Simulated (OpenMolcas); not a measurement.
# Pd⁵⁺ among point charges: CASSCF and CASPT2 levels and susceptibility, part 2 of 2

Aim: the splitting of the states of Pd⁵⁺ in the field of 6 point charges, its lowest levels with spin-orbit coupling and its magnetic susceptibility.

OpenMolcas 26.06; ANO-RCC-VDZP, DKH2, active space 5 electrons in 5 orbitals (4d), orbitals: per spin and parity. Surroundings: 6 point charges of -1.7 e arranged as an octahedron (Oh), 1.68 Å from the ion. The steps go on from the part before.

### Step 7. CASPT2: IPEA 0.25, imaginary shift 0.1 (closed shells correlated: 4s 4p)

a.inp

```
>>> COPY JOB001 $Project.JobIph
&CASPT2
Multistate=1 1
Frozen=8 6
IPEA=0.25
Imaginary=0.1
MaxIter=60
WThr=0.0 0.3 0.05
PrWF=0.5
NoMix
>>> COPY JOB002 $Project.JobIph
&CASPT2
Multistate=24 1 2 3 4 5 6 7 8 9 10 11 12 13 14 15 16 17 18 19 20 21 22
23 24
NoMult
Frozen=8 6
IPEA=0.25
Imaginary=0.1
MaxIter=60
WThr=0.0 0.3 0.05
PrWF=0.5
NoMix
>>> COPY JOB003 $Project.JobIph
&CASPT2
Multistate=75 1 2 3 4 5 6 7 8 9 10 11 12 13 14 15 16 17 18 19 20 21 22
23 24 25 26 27 28 29 30 31 32 33 34 35 36 37 38 39 40 41 42 43 44 45 46
47 48 49 50 51 52 53 54 55 56 57 58 59 60 61 62 63 64 65 66 67 68 69 70
71 72 73 74 75
NoMult
Frozen=8 6
IPEA=0.25
Imaginary=0.1
MaxIter=60
WThr=0.0 0.3 0.05
PrWF=0.5
NoMix
```

Output:

```text
Orbital specifications:
      -----------------------

      Symmetry species                           1   2
                                                ag  au
      Frozen orbitals                            8   6
      Inactive orbitals                          1   3
      Active orbitals                            5   0
      Secondary orbitals                         7  13
      Deleted orbitals                           0   0
      Number of basis functions                 21  22
Type of calculation                        SS-CASPT2
      Fock operator                              state-specific
      IPEA shift                                 0.25
      Real shift                                 0.00
      Imaginary shift                            0.10
      The input orbitals will be transformed to quasi-canonical
Reference energy:       -5051.9948317107
      E2 (Non-variational):      -0.2180424034
      Shift correction:          -0.0000771445
      E2 (Variational):          -0.2181195479
      Total energy:           -5052.2129512586
      Residual norm:              0.0000000343
      Reference weight:           0.96170
      Contributions to the CASPT2 correlation energy
      Active & Virtual Only:         -0.0465641023
      One Inactive Excited:          -0.1119381614
      Two Inactive Excited:          -0.0595401396
::    CASPT2 Root  1     Total energy:  -5052.21295126
Orbital specifications:
      -----------------------

      Symmetry species                           1   2
                                                ag  au
      Frozen orbitals                            8   6
      Inactive orbitals                          1   3
      Active orbitals                            5   0
      Secondary orbitals                         7  13
      Deleted orbitals                           0   0
      Number of basis functions                 21  22
Type of calculation                        SS-CASPT2
      Fock operator                              state-specific
      IPEA shift                                 0.25
      Real shift                                 0.00
      Imaginary shift                            0.10
      The input orbitals will be transformed to quasi-canonical
Reference energy:       -5051.8744062245
      E2 (Non-variational):      -0.2252614211
      Shift correction:          -0.0000798046
      E2 (Variational):          -0.2253412257
      Total energy:           -5052.0997474502
      Residual norm:              0.0000001982
      Reference weight:           0.96094
      Contributions to the CASPT2 correlation energy
      Active & Virtual Only:         -0.0493055191
      One Inactive Excited:          -0.1125859175
      Two Inactive Excited:          -0.0633699844
Reference energy:       -5051.8744062245
      E2 (Non-variational):      -0.2251596151
      Shift correction:          -0.0000796170
      E2 (Variational):          -0.2252392322
      Total energy:           -5052.0996454566
      Residual norm:              0.0000001917
      Reference weight:           0.96098
      Contributions to the CASPT2 correlation energy
      Active & Virtual Only:         -0.0492716432
      One Inactive Excited:          -0.1125395948
      Two Inactive Excited:          -0.0633483772
::    CASPT2 Root  1     Total energy:  -5052.09974745
::    CASPT2 Root  2     Total energy:  -5052.09964546
::    CASPT2 Root  3     Total energy:  -5052.09974757
::    CASPT2 Root  4     Total energy:  -5052.08226786
::    CASPT2 Root  5     Total energy:  -5052.08228395
::    CASPT2 Root  6     Total energy:  -5052.08188968
::    CASPT2 Root  7     Total energy:  -5052.07150255
::    CASPT2 Root  8     Total energy:  -5052.07165884
::    CASPT2 Root  9     Total energy:  -5052.07054906
::    CASPT2 Root 10     Total energy:  -5052.05500001
::    CASPT2 Root 11     Total energy:  -5052.05506331
::    CASPT2 Root 12     Total energy:  -5052.05477147
::    CASPT2 Root 13     Total energy:  -5052.04413442
::    CASPT2 Root 14     Total energy:  -5052.04409431
::    CASPT2 Root 15     Total energy:  -5052.02303579
::    CASPT2 Root 16     Total energy:  -5052.02379894
::    CASPT2 Root 17     Total energy:  -5052.02383563
::    CASPT2 Root 18     Total energy:  -5051.97867908
::    CASPT2 Root 19     Total energy:  -5051.97873504
::    CASPT2 Root 20     Total energy:  -5051.97868628
::    CASPT2 Root 21     Total energy:  -5051.97999997
::    CASPT2 Root 22     Total energy:  -5051.95781563
::    CASPT2 Root 23     Total energy:  -5051.95782221
::    CASPT2 Root 24     Total energy:  -5051.95781699
Orbital specifications:
      -----------------------

      Symmetry species                           1   2
                                                ag  au
      Frozen orbitals                            8   6
      Inactive orbitals                          1   3
      Active orbitals                            5   0
      Secondary orbitals                         7  13
      Deleted orbitals                           0   0
      Number of basis functions                 21  22
Type of calculation                        SS-CASPT2
      Fock operator                              state-specific
      IPEA shift                                 0.25
      Real shift                                 0.00
      Imaginary shift                            0.10
      The input orbitals will be transformed to quasi-canonical
Reference energy:       -5051.8312390568
      E2 (Non-variational):      -0.2252650076
      Shift correction:          -0.0000763137
      E2 (Variational):          -0.2253413213
      Total energy:           -5052.0565803781
      Residual norm:              0.0000002703
      Reference weight:           0.96159
      Contributions to the CASPT2 correlation energy
      Active & Virtual Only:         -0.0480978431
      One Inactive Excited:          -0.1146278793
      Two Inactive Excited:          -0.0625392851
Reference energy:       -5051.8312390568
      E2 (Non-variational):      -0.2251564565
      Shift correction:          -0.0000761437
      E2 (Variational):          -0.2252326003
      Total energy:           -5052.0564716571
      Residual norm:              0.0000002668
      Reference weight:           0.96164
      Contributions to the CASPT2 correlation energy
      Active & Virtual Only:         -0.0480485504
      One Inactive Excited:          -0.1145928163
      Two Inactive Excited:          -0.0625150898
::    CASPT2 Root  1     Total energy:  -5052.05658038
::    CASPT2 Root  2     Total energy:  -5052.05647166
::    CASPT2 Root  3     Total energy:  -5052.05641793
::    CASPT2 Root  4     Total energy:  -5052.03476058
::    CASPT2 Root  5     Total energy:  -5052.02958708
::    CASPT2 Root  6     Total energy:  -5052.02958021
::    CASPT2 Root  7     Total energy:  -5052.02944483
::    CASPT2 Root  8     Total energy:  -5052.02653506
::    CASPT2 Root  9     Total energy:  -5052.02632642
::    CASPT2 Root 10     Total energy:  -5052.02646195
::    CASPT2 Root 11     Total energy:  -5052.01892190
::    CASPT2 Root 12     Total energy:  -5052.01889100
::    CASPT2 Root 13     Total energy:  -5052.00558945
::    CASPT2 Root 14     Total energy:  -5051.99953736
::    CASPT2 Root 15     Total energy:  -5051.99960845
::    CASPT2 Root 16     Total energy:  -5051.99954342
::    CASPT2 Root 17     Total energy:  -5052.00206225
::    CASPT2 Root 18     Total energy:  -5052.00182070
::    CASPT2 Root 19     Total energy:  -5051.99870722
::    CASPT2 Root 20     Total energy:  -5051.99905885
::    CASPT2 Root 21     Total energy:  -5051.99902686
::    CASPT2 Root 22     Total energy:  -5051.98258247
::    CASPT2 Root 23     Total energy:  -5051.98264465
::    CASPT2 Root 24     Total energy:  -5051.98278315
::    CASPT2 Root 25     Total energy:  -5051.97109152
::    CASPT2 Root 26     Total energy:  -5051.96852777
::    CASPT2 Root 27     Total energy:  -5051.96857043
::    CASPT2 Root 28     Total energy:  -5051.96866609
::    CASPT2 Root 29     Total energy:  -5051.96983493
::    CASPT2 Root 30     Total energy:  -5051.96983056
```

This run took 4.8 s in all on 1 thread of Arm Neoverse V2, shared host.

SS-CASPT2: lowest energy less the reference's lowest, -0.2181 hartree; reference weights 0.953 to 0.962.

Spin-free states, with their symmetry labels:

| state | degeneracy | E (cm-1) | free-ion L (%) |
| --- | --- | --- | --- |
| 6A1 | 1 | 0 | S (100) |
| 4T1 | 3 | 24853 | G (66) |
| 4T2 | 3 | 28708 | G (86) |
| 4E | 2 | 31027 | G (100) |
| 4A1 | 1 | 31254 | G (100) |
| 2T2 | 3 | 34339 | I (44) |
| 4T2 | 3 | 34678 | D (83) |
| 4E | 2 | 37055 | D (100) |
| 2A2 | 1 | 39108 | I (68) |
| 2T1 | 3 | 40255 | I (72) |
| 2T2 | 3 | 40934 | I (68) |
| 4T1 | 3 | 41567 | P (66) |
| 2E | 2 | 42588 | I (73) |
| 2A1 | 1 | 45511 | I (99) |
| 2E | 2 | 46311 | D (57) |
| 2T2 | 3 | 46833 | I (53) |
| 2T1 | 3 | 46972 | F (49) |
| 2T2 | 3 | 50541 | G (48) |
| 4A2 | 1 | 51127 | F (100) |
| 4T1 | 3 | 51412 | F (93) |
| 2A1 | 1 | 53082 | G (98) |
| 2E | 2 | 53358 | G (73) |
| 2T1 | 3 | 53632 | H (72) |
| 2T2 | 3 | 54972 | F (75) |

With spin-orbit coupling:

```csv
E (cm-1),Degeneracy,Label,2S+1,g
0,2,Γ7,6,3.32 3.32 3.32
2,4,Γ8,6,
23480,2,Γ7,4,2.39 2.39 2.39
24470,4,Γ8,4,
24760,4,Γ8,4,
25360,2,Γ6,4,2.75 2.75 2.75
27630,2,Γ7,4,1.92 1.92 1.92
28200,4,Γ8,4,
29080,2,Γ6,4,4.12 4.12 4.12
29240,4,Γ8,4,
30710,4,Γ8,4,
30830,2,Γ7,4,2.23 2.23 2.23
31150,2,Γ6,4,0.98 0.98 0.98
31320,4,Γ8,4,
33520,4,Γ8,4,
33540,2,Γ7,2,2.58 2.58 2.58
33940,2,Γ6,4,2.59 2.59 2.59
34730,4,Γ8,4,
35750,2,Γ7,4,2.99 2.99 2.99
36120,4,Γ8,2,
36510,2,Γ7,4,1.44 1.44 1.44
36580,4,Γ8,4,
37260,2,Γ6,4,1.01 1.01 1.01
39640,4,Γ8,2,
```

Powder χT (cm³ K/mol): 4.04 at 2 K, 4.30 at 5 K, 4.34 at 10 K, 4.35 at 20 K, 4.35 at 50 K, 4.35 at 100 K, 4.35 at 150 K, 4.35 at 200 K, 4.35 at 250 K, 4.35 at 300 K.

A ligand-field fit to the states below 45000 cm-1 gives 10Dq = 8803 cm-1, B = 874 cm-1 and C = 4378 cm-1 (C/B = 5.01), with a deviation of 235 cm-1.

### Step 8. The methods side by side

A. CASSCF
B. SS-CASPT2, IPEA 0.25, imaginary shift 0.1 (closed shells correlated: 4s 4p)

```csv
method,ground state,first gap with spin-orbit (cm-1),χT at 300 K
A,6A1,1.5,4.36
B,6A1,1.8,4.35
```

### Step 9. Summary of results

This closing draws on all 2 parts.

```
                 quantity                                                                        value
                   method  SS-CASPT2, IPEA 0.25, imaginary shift 0.1 (closed shells correlated: 4s 4p)
   spin-free ground state                                              6A1, 1-fold in its orbital part
             lowest level                                              2-fold Γ7, g = 3.32, 3.32, 3.32
               next level                                                                     1.8 cm⁻¹
              χT at 300 K                                                               4.35 cm³ K/mol
effective moment at 300 K                                                                      5.90 μB
```

Cost by method:

| method | time of its own steps | time with the reference |
| --- | --- | --- |
| A. CASSCF | 19 s | 19 s |
| B. SS-CASPT2, IPEA 0.25, imaginary shift 0.1, +4s 4p | 4.8 s | 24 s |

Times are of one thread on a shared host.

In words: The spin-free ground state (6A1) comes to 100 % from free-ion S terms and keeps the highest spin of the shell. χT at 300 K is 4.35, against 4.39 cm³ K/mol for the spin alone, as a half-filled shell (L = 0) has no orbital moment. An active space of the d shell alone favours high spin; real ions in strong fields can be low spin. A ligand-field fit to the states below 45000 cm-1 gives 10Dq = 8803 cm-1, B = 874 cm-1 and C = 4378 cm-1 (C/B = 5.01), with a deviation of 235 cm-1. CASPT2 does not keep the components of a term degenerate, and the means are used. The field of point charges can differ much from that of real complexes. With metal d orbitals alone active, the gaps between spin states are rough; where two lie within a few thousand cm-1, their order is open. This is an electrostatic model: the charges have no orbitals.
